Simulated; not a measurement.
# CH4Cl2SSn: a spread of methods and bases

Aim: run CH4Cl2SSn under a spread of inputs, and see what each costs and gives.

Method: the settings change from run to run; program: unnamed code, Gaussian basis.

## 1. The relaxed structure

The structure was relaxed beforehand with PBE0-D4 in a triple-zeta def2 set. Sn takes a core potential in def2 sets; no spin-orbit term is included.

SMILES `[CH3][Sn]([SH])([Cl])[Cl]`, 9 atoms, charge 0, spin multiplicity 1.

Atoms are counted from 1 here; the program's logs count them from 0.

Bond lengths: C1–Sn2 2.116 Å, C1–H6 1.089 Å, C1–H7 1.089 Å, C1–H8 1.089 Å, Sn2–S3 2.379 Å, Sn2–Cl4 2.323 Å, Sn2–Cl5 2.323 Å, S3–H9 1.344 Å. Angles: Sn2–C1–H6 109.0°, Sn2–C1–H7 108.2°, Sn2–C1–H8 109.0°, H6–C1–H7 110.1°, H6–C1–H8 110.3°, H7–C1–H8 110.1°, C1–Sn2–S3 113.7°, C1–Sn2–Cl4 110.4°, C1–Sn2–Cl5 110.4°, S3–Sn2–Cl4 108.8°, S3–Sn2–Cl5 108.8°, Cl4–Sn2–Cl5 104.2°, Sn2–S3–H9 92.4°.

Geometry (Å):

```
C    -1.5565   -0.2346    0.2273
Sn    0.4594    0.2079   -0.2398
S     2.0324   -0.9418    1.1258
Cl    0.9006   -0.2819   -2.4673
Cl    0.8485    2.4918   -0.0691
H    -1.7248   -1.3026    0.0954
H    -2.1952    0.3314   -0.4491
H    -1.7533    0.0551    1.2586
H     3.0773   -0.3716    0.5011
```

## 2. BLYP/def2-SVPD

Options: atoms shaken by 0.03 Å, a point charge of 0.50 e beside it, D4 dispersion.

Contents of in.yaml:

```yaml
crystal:
  periodic: [false, false, false]
  atoms:
    - {symbol: C, position_ang: [-1.575438, -0.231292, 0.185829]}
    - {symbol: Sn, position_ang: [0.431765, 0.212826, -0.181341]}
    - {symbol: S, position_ang: [1.978877, -0.944911, 1.158598]}
    - {symbol: Cl, position_ang: [0.883224, -0.205355, -2.465420]}
    - {symbol: Cl, position_ang: [0.891758, 2.498029, -0.073173]}
    - {symbol: H, position_ang: [-1.696936, -1.328732, 0.156770]}
    - {symbol: H, position_ang: [-2.183805, 0.286415, -0.478390]}
    - {symbol: H, position_ang: [-1.803237, 0.032675, 1.276522]}
    - {symbol: H, position_ang: [3.104413, -0.417276, 0.459022]}
basis:
  gaussian: {orbitals: def2-SVPD, point_charges: [{charge: 0.50, position_ang: [7.337, 0.780, 0.286]}]}
hamiltonian: {xc: {name: BLYP}, dispersion: d4}
output: {forces: true}
```

Launch:

```
$ dft run in.yaml --threads 4 --pin off --events-out ev --progress --plain --max-ram 10444MiB
```

The log of the run (excerpt; [...] marks lines left out):

```text
Functional definition: BLYP
  name "BLYP"
  cite "Becke, Phys. Rev. A 38, 3098 (1988) doi:10.1103/PhysRevA.38.3098"
  cite "Lee, Yang & Parr, Phys. Rev. B 37, 785 (1988) doi:10.1103/PhysRevB.37.785"
[...]
1600 factors; their error is unknown
[...]
mean field -42803.37544825 eV, -1572.9950345533 hartree, gradient 2.4e-5 eV, S^2 0.000000; 0 other end points of the search recorded, 0 dependent functions left out
[...]
reference -42803.37584695 eV, -1572.9950492051 hartree; 41, 41 occupied and 124, 124 virtual orbitals, 1600 factors
Total energy: -42803.98725114 eV, -1573.0175178946 hartree
Atom 0 at    -1.575438    -0.231292     0.185829 Å, force     0.408553    -1.414948     3.362769 eV/Å
Atom 1 at     0.431765     0.212826    -0.181341 Å, force    -0.191963     0.125402    -0.707650 eV/Å
Atom 2 at     1.978877    -0.944911     1.158598 Å, force     1.896602    -0.253058     0.206326 eV/Å
Atom 3 at     0.883224    -0.205355    -2.465420 Å, force     0.168229    -0.200556    -0.562041 eV/Å
Atom 4 at     0.891758     2.498029    -0.073173 Å, force     0.191385     1.009033     0.156089 eV/Å
Atom 5 at    -1.696936    -1.328732     0.156770 Å, force    -0.082764     0.008137    -0.401359 eV/Å
Atom 6 at    -2.183805     0.286415    -0.478390 Å, force    -1.496314     1.105697    -1.532261 eV/Å
Atom 7 at    -1.803237     0.032675     1.276522 Å, force     0.137355     0.062373    -1.110279 eV/Å
Atom 8 at     3.104413    -0.417276     0.459022 Å, force    -1.039327    -0.453935     0.593334 eV/Å
Dipole moment:    -0.545817    -0.311622     0.369256 e Å
```

It took 0.95 s on 4 threads of AMD EPYC 9R45, shared host.

Largest force 3.671 eV/Å, dipole 3.50 D.

## 3. RPA/def2-mTZVP

Set apart from the defaults: charge +1, multiplicity 2, a point charge of 0.50 e beside it, relativity set to none, the search for lower states set to off.

Contents of in.yaml:

```yaml
crystal:
  periodic: [false, false, false]
  atoms:
    - {symbol: C, position_ang: [-1.556498, -0.234588, 0.227282]}
    - {symbol: Sn, position_ang: [0.459363, 0.207917, -0.239794]}
    - {symbol: S, position_ang: [2.032352, -0.941834, 1.125808]}
    - {symbol: Cl, position_ang: [0.900627, -0.281932, -2.467316]}
    - {symbol: Cl, position_ang: [0.848501, 2.491751, -0.069119]}
    - {symbol: H, position_ang: [-1.724841, -1.302557, 0.095413]}
    - {symbol: H, position_ang: [-2.195157, 0.331393, -0.449101]}
    - {symbol: H, position_ang: [-1.753294, 0.055111, 1.258590]}
    - {symbol: H, position_ang: [3.077344, -0.371559, 0.501136]}
basis:
  gaussian: {orbitals: def2-mTZVP, point_charges: [{charge: 0.50, position_ang: [6.506, -0.214, 0.584]}]}
total_charge: 1
magnetization: {spin_polarized: true, initial_magnetization: 1}
hamiltonian: {xc: {name: HSE06}, pseudopotentials: {relativity: none}}
correlation: {method: rpa}
scf: {lower_state_search: off}
```

Launched as before.

The log of the run (excerpt; [...] marks lines left out):

```text
Functional definition: HSE06
  name "HSE06"
  cite "Heyd, Scuseria & Ernzerhof, J. Chem. Phys. 118, 8207 (2003) doi:10.1063/1.1564060"
  cite "Krukau, Vydrov, Izmaylov & Scuseria, J. Chem. Phys. 125, 224106 (2006) doi:10.1063/1.2404663"
  cite "Heyd & Scuseria, J. Chem. Phys. 120, 7274 (2004) doi:10.1063/1.1668634"
  cite "Ernzerhof & Perdew, J. Chem. Phys. 109, 3313 (1998) doi:10.1063/1.476928"
  cite "Perdew, Burke & Ernzerhof, Phys. Rev. Lett. 77, 3865 (1996) doi:10.1103/PhysRevLett.77.3865"
  parent pbe
[...]
  # The whole range is PBE's own exchange, as in plane waves. The composition of these papers is wPBEh.
[...]
1313 factors; integrals over basis functions are off by at most 1.1e-3 eV
116 factors; integrals over basis functions are off by at most 3.4e-7 eV
[...]
mean field -42793.55000203 eV, -1572.6339560646 hartree, gradient 7.5e-6 eV, S^2 0.756150; 0 other end points of the search recorded, 0 dependent functions left out
20 core orbitals not correlated: weight in the atoms' cores, before any rotation towards them, 1.000 or more for the frozen orbitals, at most 0.000 for the correlated occupied ones
reference -42716.01774083 eV, -1569.7846980189 hartree; 21, 20 occupied and 92, 93 virtual orbitals, 1313 factors
Total energy: -42744.24655080 eV, -1570.8220876508 hartree
Checks for a lower state left out: stability, starts, cluster_reference, orbital_swaps, neighbouring_geometries, increment
```

Run time: 2.1 s. Hardware: 4 threads of AMD EPYC 9R45, shared host.

⟨S²⟩ 0.756.

## 4. B2PLYP/def2-SVP

Changes to in.yaml since step 3:

```diff
@@ -13,7 +13,4 @@
 basis:
-  gaussian: {orbitals: def2-mTZVP, point_charges: [{charge: 0.50, position_ang: [6.506, -0.214, 0.584]}]}
-total_charge: 1
-magnetization: {spin_polarized: true, initial_magnetization: 1}
-hamiltonian: {xc: {name: HSE06}, pseudopotentials: {relativity: none}}
-correlation: {method: rpa}
-scf: {lower_state_search: off}
+  gaussian: {orbitals: def2-SVP}
+hamiltonian: {xc: {name: B2PLYP}}
+output: {forces: true}
```

Launched as before.

The log of the run (excerpt; [...] marks lines left out):

```text
Functional definition: B2PLYP
  name "B2PLYP"
  cite "Grimme, J. Chem. Phys. 124, 034108 (2006) doi:10.1063/1.2148954"
  cite "Becke, Phys. Rev. A 38, 3098 (1988) doi:10.1103/PhysRevA.38.3098"
  cite "Lee, Yang & Parr, Phys. Rev. B 37, 785 (1988) doi:10.1103/PhysRevB.37.785"
[...]
1177 factors; integrals over basis functions are off by at most 7.2e-4 eV
[...]
mean field -42779.08981612 eV, -1572.1025540341 hartree, gradient 7.6e-6 eV, S^2 0.000000; 0 other end points of the search recorded, 0 dependent functions left out
20 core orbitals not correlated: weight in the atoms' cores, before any rotation towards them, 1.000 or more for the frozen orbitals, at most 0.000 for the correlated occupied ones
reference -42779.08998794 eV, -1572.1025603480 hartree; 21, 21 occupied and 73, 73 virtual orbitals, 1177 factors
second order -21.54419340 eV of doubles, -0.00000000 eV of singles
[...]
Total energy: -42784.90692016 eV, -1572.3163286642 hartree
Atom 0 at    -1.556498    -0.234588     0.227282 Å, force     0.018586    -0.012498     0.014292 eV/Å
Atom 1 at     0.459363     0.207917    -0.239794 Å, force    -0.129252    -0.094441     0.106316 eV/Å
Atom 2 at     2.032352    -0.941834     1.125808 Å, force     0.194313    -0.272131     0.318565 eV/Å
Atom 3 at     0.900627    -0.281932    -2.467316 Å, force     0.091303    -0.136912    -0.541043 eV/Å
Atom 4 at     0.848501     2.491751    -0.069119 Å, force     0.078255     0.556739     0.058960 eV/Å
Atom 5 at    -1.724841    -1.302557     0.095413 Å, force    -0.077391    -0.271072    -0.021288 eV/Å
Atom 6 at    -2.195157     0.331393    -0.449101 Å, force    -0.192499     0.133648    -0.160612 eV/Å
Atom 7 at    -1.753294     0.055111     1.258590 Å, force    -0.084372     0.060846     0.263127 eV/Å
Atom 8 at     3.077344    -0.371559     0.501136 Å, force     0.101059     0.035822    -0.038316 eV/Å
Dipole moment:    -0.323078    -0.223431     0.252873 e Å
```

It took 2 s on 4 threads of AMD EPYC 9R45, shared host.

Largest force 0.566 eV/Å, dipole 2.24 D.

## 5. B3LYP/def2-mTZVPP

Set apart from the defaults: multiplicity 3, a point charge of 0.50 e beside it, D3(BJ) dispersion, high accuracy.

Changes to in.yaml since step 4:

```diff
@@ -13,4 +13,5 @@
 basis:
-  gaussian: {orbitals: def2-SVP}
-hamiltonian: {xc: {name: B2PLYP}}
-output: {forces: true}
+  gaussian: {orbitals: def2-mTZVPP, point_charges: [{charge: 0.50, position_ang: [8.000, -0.277, 0.161]}]}
+magnetization: {spin_polarized: true, initial_magnetization: 2}
+hamiltonian: {xc: {name: B3LYP}, dispersion: d3bj}
+accuracy: high
```

Same command.

The log of the run (excerpt; [...] marks lines left out):

```text
Functional definition: B3LYP
  name "B3LYP"
  cite "Stephens, Devlin, Chabalowski & Frisch, J. Phys. Chem. 98, 11623 (1994) doi:10.1021/j100096a001"
  cite "Becke, Phys. Rev. A 38, 3098 (1988) doi:10.1103/PhysRevA.38.3098"
  cite "Lee, Yang & Parr, Phys. Rev. B 37, 785 (1988) doi:10.1103/PhysRevB.37.785"
  cite "Vosko, Wilk & Nusair, Can. J. Phys. 58, 1200 (1980) doi:10.1139/p80-159"
[...]
3137 factors; integrals over basis functions are off by at most 2.0e-8 eV
[...]
mean field -42817.75268322 eV, -1573.5233881932 hartree, gradient 9.4e-8 eV, S^2 2.006831; 10 other end points of the search recorded, 0 dependent functions left out
reference -42817.75273011 eV, -1573.5233899162 hartree; 42, 40 occupied and 114, 116 virtual orbitals, 3137 factors
Total energy: -42818.29903662 eV, -1573.5434663102 hartree
```

It took 14 s on 4 threads of AMD EPYC 9R45, shared host; peak memory 1.2 GiB.

⟨S²⟩ 2.007.

## 6. wB97/def2-TZVPD

Options: atoms shaken by 0.03 Å, finite nuclei, the search for lower states set to full.

Contents of in.yaml:

```yaml
crystal:
  periodic: [false, false, false]
  atoms:
    - {symbol: C, position_ang: [-1.556088, -0.258254, 0.209578]}
    - {symbol: Sn, position_ang: [0.465336, 0.197771, -0.260292]}
    - {symbol: S, position_ang: [2.034558, -0.931164, 1.068445]}
    - {symbol: Cl, position_ang: [0.911258, -0.277042, -2.467313]}
    - {symbol: Cl, position_ang: [0.850601, 2.517209, -0.042541]}
    - {symbol: H, position_ang: [-1.719112, -1.317228, 0.130961]}
    - {symbol: H, position_ang: [-2.222761, 0.364468, -0.434217]}
    - {symbol: H, position_ang: [-1.774843, 0.035262, 1.311086]}
    - {symbol: H, position_ang: [3.093433, -0.379846, 0.530066]}
basis:
  gaussian: {orbitals: def2-TZVPD, nuclear_model: gaussian}
hamiltonian: {xc: {name: wB97}}
scf: {lower_state_search: full}
output: {forces: true}
```

Launched as before.

The log of the run (excerpt; [...] marks lines left out):

```text
Functional definition: wB97
  name "wB97"
  cite "Chai & Head-Gordon, J. Chem. Phys. 128, 084106 (2008) doi:10.1063/1.2834918"
  cite "Becke, J. Chem. Phys. 107, 8554 (1997) doi:10.1063/1.475007"
[...]
  # The coefficients of nought are those of the uniform gas.
[...]
      + integral(e_c_pw_opposite_spin*poly(b97_u_opposite, 1, cos1, cos2, cos3, cos4))
1635 factors; their error is unknown
660 factors; integrals over basis functions are off by at most 3.8e-5 eV
[...]
mean field -42820.22234152 eV, -1573.6141464615 hartree, gradient 8.4e-5 eV, S^2 0.000000; 0 other end points of the search recorded, 0 dependent functions left out
[...]
reference -42820.22231958 eV, -1573.6141456555 hartree; 41, 41 occupied and 226, 226 virtual orbitals, 1635 factors
Total energy: -42820.22231958 eV, -1573.6141456555 hartree
Atom 0 at    -1.556088    -0.258254     0.209578 Å, force    -0.397986     1.695800     1.702058 eV/Å
Atom 1 at     0.465336     0.197771    -0.260292 Å, force    -0.250172     0.672535     0.171184 eV/Å
Atom 2 at     2.034558    -0.931164     1.068445 Å, force    -0.567143    -0.510779     0.554429 eV/Å
Atom 3 at     0.911258    -0.277042    -2.467313 Å, force     0.000076     0.021461    -0.111790 eV/Å
Atom 4 at     0.850601     2.517209    -0.042541 Å, force    -0.132149    -0.667379    -0.091973 eV/Å
Atom 5 at    -1.719112    -1.317228     0.130961 Å, force    -0.228183    -0.485734    -0.341746 eV/Å
Atom 6 at    -2.222761     0.364468    -0.434217 Å, force     0.471743    -0.731422     0.368937 eV/Å
Atom 7 at    -1.774843     0.035262     1.311086 Å, force     0.501776    -0.399640    -1.836504 eV/Å
Atom 8 at     3.093433    -0.379846     0.530066 Å, force     0.602037     0.405159    -0.414594 eV/Å
Dipole moment:    -0.356930    -0.307165     0.264898 e Å
```

It took 4.4 s on 4 threads of AMD EPYC 9R45, shared host; peak memory 0.86 GiB.

Largest force 2.435 eV/Å, dipole 2.60 D.

## 7. SVWN5/def2-TZVP

Set apart from the defaults: unrestricted orbitals, the search for lower states set to full.

Contents of in.yaml:

```yaml
crystal:
  periodic: [false, false, false]
  atoms:
    - {symbol: C, position_ang: [-1.556498, -0.234588, 0.227282]}
    - {symbol: Sn, position_ang: [0.459363, 0.207917, -0.239794]}
    - {symbol: S, position_ang: [2.032352, -0.941834, 1.125808]}
    - {symbol: Cl, position_ang: [0.900627, -0.281932, -2.467316]}
    - {symbol: Cl, position_ang: [0.848501, 2.491751, -0.069119]}
    - {symbol: H, position_ang: [-1.724841, -1.302557, 0.095413]}
    - {symbol: H, position_ang: [-2.195157, 0.331393, -0.449101]}
    - {symbol: H, position_ang: [-1.753294, 0.055111, 1.258590]}
    - {symbol: H, position_ang: [3.077344, -0.371559, 0.501136]}
basis:
  gaussian: {orbitals: def2-TZVP}
magnetization: {spin_polarized: true, initial_magnetization: 0}
hamiltonian: {xc: {name: SVWN5}}
scf: {lower_state_search: full}
```

Launched as before.

The log of the run:

```text
Functional definition: SVWN5
  name "SVWN5"
  cite "Dirac, Proc. Camb. Phil. Soc. 26, 376 (1930) doi:10.1017/S0305004100016108"
  cite "Slater, Phys. Rev. 81, 385 (1951) doi:10.1103/PhysRev.81.385"
  cite "Vosko, Wilk & Nusair, Can. J. Phys. 58, 1200 (1980) doi:10.1139/p80-159"
  exchange = slater_x
  correlation = vwn5_c
1517 factors; their error is unknown
mean field evaluation 1: about -42671.3166 eV, gradient 5.0e1 eV
mean field evaluation 2: about -42651.5633 eV, gradient 7.0e1 eV
mean field evaluation 4: about -42682.2821 eV, gradient 7.3e0 eV
mean field evaluation 8: about -42682.5069 eV, gradient 1.6e-1 eV
mean field evaluation 16: about -42682.4870 eV, gradient 5.1e-4 eV
mean field -42682.48698546 eV, -1568.5524654869 hartree, gradient 9.9e-6 eV, S^2 0.000000; 0 other end points of the search recorded, 0 dependent functions left out
reference -42682.48702861 eV, -1568.5524670727 hartree; 41, 41 occupied and 175, 175 virtual orbitals, 1517 factors
Total energy: -42682.48702861 eV, -1568.5524670727 hartree
```

Run time: 0.9 s. Hardware: 4 threads of AMD EPYC 9R45, shared host.

⟨S²⟩ 0.000.

## 8. r2SCAN0/x2c-TZVPPall

Options: finite nuclei.

Changes to in.yaml since step 7:

```diff
@@ -13,5 +13,3 @@
 basis:
-  gaussian: {orbitals: def2-TZVP}
-magnetization: {spin_polarized: true, initial_magnetization: 0}
-hamiltonian: {xc: {name: SVWN5}}
-scf: {lower_state_search: full}
+  gaussian: {orbitals: x2c-TZVPPall, nuclear_model: gaussian}
+hamiltonian: {xc: {name: r2SCAN0}}
```

Launched as before.

The log of the run (excerpt; [...] marks lines left out):

```text
Functional definition: r2SCAN0
  name "r2SCAN0"
  cite "Bursch, Neugebauer, Ehlert & Grimme, J. Chem. Phys. 156, 134105 (2022) doi:10.1063/5.0086040"
  cite "Furness, Kaplan, Ning, Perdew & Sun, J. Phys. Chem. Lett. 11, 8208 (2020) doi:10.1021/acs.jpclett.0c02405"
  cite "Furness, Kaplan, Ning, Perdew & Sun, J. Phys. Chem. Lett. 11, 9248 (2020) doi:10.1021/acs.jpclett.0c03077"
  parent r2scan
[...]
1999 factors; their error is unknown
[...]
mean field -205163.25280999 eV, -7539.6104761195 hartree, gradient 1.1e-5 eV, S^2 0.000000; 0 other end points of the search recorded, 0 dependent functions left out
reference -205163.25281891 eV, -7539.6104764474 hartree; 55, 55 occupied and 218, 218 virtual orbitals, 1999 factors
Total energy: -205163.25281891 eV, -7539.6104764474 hartree
Relativity: scalar
```

Wall time 3.1 s (4 threads of AMD EPYC 9R45, shared host); peak memory 1 GiB.

## 9. SVWN5/STO-3G

Options: the search for lower states set to light.

Changes to in.yaml since step 8:

```diff
@@ -13,3 +13,4 @@
 basis:
-  gaussian: {orbitals: x2c-TZVPPall, nuclear_model: gaussian}
-hamiltonian: {xc: {name: r2SCAN0}}
+  gaussian: {orbitals: STO-3G}
+hamiltonian: {xc: {name: SVWN5}}
+scf: {lower_state_search: light}
```

Launched as before.

The log of the run:

```text
Functional definition: SVWN5
  name "SVWN5"
  cite "Dirac, Proc. Camb. Phil. Soc. 26, 376 (1930) doi:10.1017/S0305004100016108"
  cite "Slater, Phys. Rev. 81, 385 (1951) doi:10.1103/PhysRev.81.385"
  cite "Vosko, Wilk & Nusair, Can. J. Phys. 58, 1200 (1980) doi:10.1139/p80-159"
  exchange = slater_x
  correlation = vwn5_c
774 factors; integrals over basis functions are off by at most 2.6e-5 eV
mean field evaluation 1: about -198616.8982 eV, gradient 2.0e1 eV
mean field evaluation 2: about -198616.3987 eV, gradient 2.4e1 eV
mean field evaluation 4: about -198619.2275 eV, gradient 4.6e-1 eV
mean field evaluation 8: about -198619.1678 eV, gradient 3.4e-2 eV
mean field -198619.16775520 eV, -7299.1197860962 hartree, gradient 3.6e-5 eV, S^2 0.000000; 0 other end points of the search recorded, 0 dependent functions left out
reference -198619.16777825 eV, -7299.1197869434 hartree; 55, 55 occupied and 8, 8 virtual orbitals, 774 factors
Total energy: -198619.16777825 eV, -7299.1197869434 hartree
```

Wall time 0.25 s (4 threads of AMD EPYC 9R45, shared host).

## 10. B97M-V/def2-SVP

Set apart from the defaults: charge -1, multiplicity 2.

Changes to in.yaml since step 9:

```diff
@@ -13,4 +13,6 @@
 basis:
-  gaussian: {orbitals: STO-3G}
-hamiltonian: {xc: {name: SVWN5}}
-scf: {lower_state_search: light}
+  gaussian: {orbitals: def2-SVP}
+total_charge: -1
+magnetization: {spin_polarized: true, initial_magnetization: 1}
+hamiltonian: {xc: {name: B97M-V}}
+output: {forces: true}
```

Same command.

The log of the run (excerpt; [...] marks lines left out):

```text
Functional definition: B97M-V
  name "B97M-V"
  cite "Mardirossian & Head-Gordon, J. Chem. Phys. 142, 074111 (2015) doi:10.1063/1.4907719"
  cite "Becke, J. Chem. Phys. 107, 8554 (1997) doi:10.1063/1.475007"
  cite "Vydrov & Van Voorhis, J. Chem. Phys. 133, 244103 (2010) doi:10.1063/1.3521275"
  # Of w^i u^j: cxij and so on, Table III.
[...]
  gx(w, u) = cx00 + cx01*u + cx02*u^2 + (cx10 + cx11*u)*w
  gss(w, u) = css00 + css02*u^2 + css10*w + (css32*w^3 + css42*w^4)*u^2
  gos(w, u) = cos00 + cos01*u + cos03*u^3 + cos10*w + cos32*w^3*u^2
[...]
      + integral(e_c_pw_mod_opposite_spin*gos(b97_w_opposite, b97_u_opposite)) + vv10(b, c)
1276 factors; their error is unknown
[...]
mean field -42796.17242569 eV, -1572.7303283565 hartree, gradient 2.0e-5 eV, S^2 0.751793; 1 other end points of the search recorded, 0 dependent functions left out
[...]
Total energy: -42796.17248116 eV, -1572.7303303952 hartree
Atom 0 at    -1.556498    -0.234588     0.227282 Å, force    -1.345783    -0.374962     0.403075 eV/Å
Atom 1 at     0.459363     0.207917    -0.239794 Å, force    -0.305429    -0.168114     0.187262 eV/Å
Atom 2 at     2.032352    -0.941834     1.125808 Å, force     1.984265    -1.869901     2.208574 eV/Å
Atom 3 at     0.900627    -0.281932    -2.467316 Å, force     0.360709    -0.846799    -3.313641 eV/Å
Atom 4 at     0.848501     2.491751    -0.069119 Å, force     0.281369     3.408007     0.365289 eV/Å
Atom 5 at    -1.724841    -1.302557     0.095413 Å, force    -0.257450    -0.324610     0.013610 eV/Å
Atom 6 at    -2.195157     0.331393    -0.449101 Å, force    -0.306411     0.101640    -0.126062 eV/Å
Atom 7 at    -1.753294     0.055111     1.258590 Å, force    -0.264409     0.030095     0.317456 eV/Å
Atom 8 at     3.077344    -0.371559     0.501136 Å, force    -0.146861     0.044644    -0.055562 eV/Å
Dipole moment:    -0.288830    -0.113336     0.125903 e Å
```

It took 3.6 s on 4 threads of AMD EPYC 9R45, shared host.

Largest force 3.509 eV/Å, ⟨S²⟩ 0.752.

## 11. The runs in one table

| level | charge | multiplicity | geometry | functions | energy (eV) | time |
| --- | --- | --- | --- | --- | --- | --- |
| BLYP/def2-SVPD | 0 | 1 | shaken, point charge | 165 | -42803.987 | 0.95 s |
| RPA/def2-mTZVP | 1 | 2 | relaxed, point charge | 133 | -42744.247 | 2.1 s |
| B2PLYP/def2-SVP | 0 | 1 | relaxed | 114 | -42784.907 | 2 s |
| B3LYP/def2-mTZVPP | 0 | 3 | relaxed, point charge | 156 | -42818.299 | 14 s |
| wB97/def2-TZVPD | 0 | 1 | shaken | 267 | -42820.222 | 4.4 s |
| SVWN5/def2-TZVP | 0 | 1 | relaxed | 216 | -42682.487 | 0.9 s |
| r2SCAN0/x2c-TZVPPall | 0 | 1 | relaxed | 273 | -205163.253 | 3.1 s |
| SVWN5/STO-3G | 0 | 1 | relaxed | 63 | -198619.168 | 0.25 s |
| B97M-V/def2-SVP | -1 | 2 | relaxed | 114 | -42796.172 | 3.6 s |

## 12. Outcome

| quantity | value |
| --- | --- |
| runs | 9 |
| quickest | SVWN5/STO-3G, 0.25 s |
| slowest | B3LYP/def2-mTZVPP, 14 s |
| spread of total energies, same state and geometry | 162480.8 eV |

In words: Run time spans a factor of 56, from SVWN5/STO-3G to B3LYP/def2-mTZVPP. The jobs differ in tasks and options as well as level. The totals spread over 162481 eV; they can't be compared across methods or bases. At the PBE0-D4/def2-TZVP geometry and in the same state, runs without warnings or point charges leave forces up to 0.57 eV/Å (B2PLYP/def2-SVP), against 2.4 eV/Å where the atoms were moved.
